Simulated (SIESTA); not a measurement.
In2CuO4: single point with PBEsol

In2CuO4:

```
In Cu O
1.0
    -1.97850    1.97850    6.04000
     1.97850   -1.97850    6.04000
     1.97850    1.97850   -6.04000
In Cu O
2 1 4
Direct
  0.65464 0.64288 0.00554
  0.34851 0.36048 0.99962
  0.99203 0.99383 0.99298
  0.25824 0.75310 0.50914
  0.74413 0.25769 0.49860
  0.00683 0.51182 0.51419
  0.50830 0.00691 0.50842
```

The cell isn't the ideal one: atoms moved at random, drawn with an rms of 0.05 Å.

```json
{
  "Program": "SIESTA 5.4.2",
  "Task": "single point",
  "Functional": "PBEsol",
  "Potentials or basis": "PseudoDojo 0.4 standard (PBEsol files)",
  "Basis": "DZP (energy shift 0.003 Ry; two zetas on semicore shells)",
  "Grid cutoff": "800 Ry",
  "Energy shift": "0.003 Ry",
  "k mesh": "9 × 9 × 9",
  "Occupations": "fermi-dirac, width 0.05 eV",
  "Spin": "no spin polarisation"
}
```

```json
{"Pressure": "-17.9 GPa", "Largest force": "1.589 eV/Å", "Band gap on the k mesh": "none (metal or under the smearing width)"}
```

Forces in eV/Å, atoms in the order of the input:
```
In   0.080 -0.122  1.473
In  -0.056  0.016 -1.588
Cu   0.502  0.417  0.117
O    0.069 -0.271  0.042
O   -0.128  0.278  0.043
O   -0.515  0.018 -0.047
O    0.050 -0.334 -0.040
```

Stress tensor (GPa, compression positive):
```
-17.57  -0.02  -0.29
 -0.02 -17.81   0.09
 -0.29   0.09 -18.23
```

Levels at points of the mesh, in eV from the Fermi level:
```
           k point  band 31  band 32  band 33  band 34  band 35  band 36  band 37  band 38  band 39  band 40
(0.00, 0.00, 0.00)    -1.53    -1.41    -0.89    -0.84    -0.40    -0.38     3.72     4.78     5.48     6.38
```

Wall time 5.5 min on 1 thread of Intel(R) Xeon(R) 6975P-C (Granite Rapids), with other jobs on the host, peak memory 0.72 GiB.

Caveat: short orbitals over semicore shells can move pressures by several GPa; the basis of atomic orbitals isn't converged, which shifts pressures, moduli and gaps; an odd number of electrons without spin polarisation forces a metal; a magnetic or distorted state may lie lower; the run has no spin polarisation; semilocal functionals often make such compounds metallic where correlation or magnetic order opens a gap, which also shifts bond lengths.
